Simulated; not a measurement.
# HgS: the cost of one run

Method: DFT PBE+D3(BJ), scalar-relativistic, plane waves, PAW.

## Step 1: The structure to begin with

Symmetry: Fm-3m, No. 225, cubic system. The conventional cell has a = 5.582 Å, b = 5.582 Å, c = 5.582 Å, α = 90.00°, β = 90.00°, γ = 90.00°. Hg (site symmetry m-3m) has 6 S at 2.79 Å as nearest neighbours. S (site symmetry m-3m) is surrounded by 6 Hg at 2.79 Å.

As a file:

```cif
data_structure
_symmetry_space_group_name_H-M 'P 1'
_symmetry_Int_Tables_number 1
_cell_length_a 3.9467
_cell_length_b 3.9467
_cell_length_c 3.9467
_cell_angle_alpha 60.000
_cell_angle_beta 60.000
_cell_angle_gamma 60.000
_cell_volume 43.47
loop_
_atom_site_label
_atom_site_type_symbol
_atom_site_fract_x
_atom_site_fract_y
_atom_site_fract_z
_atom_site_occupancy
Hg1 Hg 0.00000 0.00000 0.00000 1
S1 S 0.50000 0.50000 0.50000 1
```

It goes back to an entry of the Materials Project, which need not be the stable form.

No relaxation comes first: the listed cell is the starting point.

## Step 2: The undisturbed cell

input.yaml

```yaml
crystal:
  lattice:
    - [0.0, 2.790765, 2.790765]
    - [2.790765, 0.0, 2.790765]
    - [2.790765, 2.790765, 0.0]
  atoms:
    - { symbol: Hg, position: [0.0, 0.0, 0.0] }
    - { symbol: S, position: [0.5, 0.5, 0.5] }
basis:
  ecutwfc: 420
kpoints:
  mp_grid: { grid: [14, 14, 14] }
hamiltonian:
  xc: pbe
  dispersion: d3bj
scf:
  occupations: { method: gaussian, width: 0.15 }
output:
  forces: true
  stress: true
  eigenvalues: true
```

**Question.** How long does this run take on 1 thread of an Arm CPU, shared host, and how much memory does it need?

About 2.9 s, with a peak of 0.34 GiB.
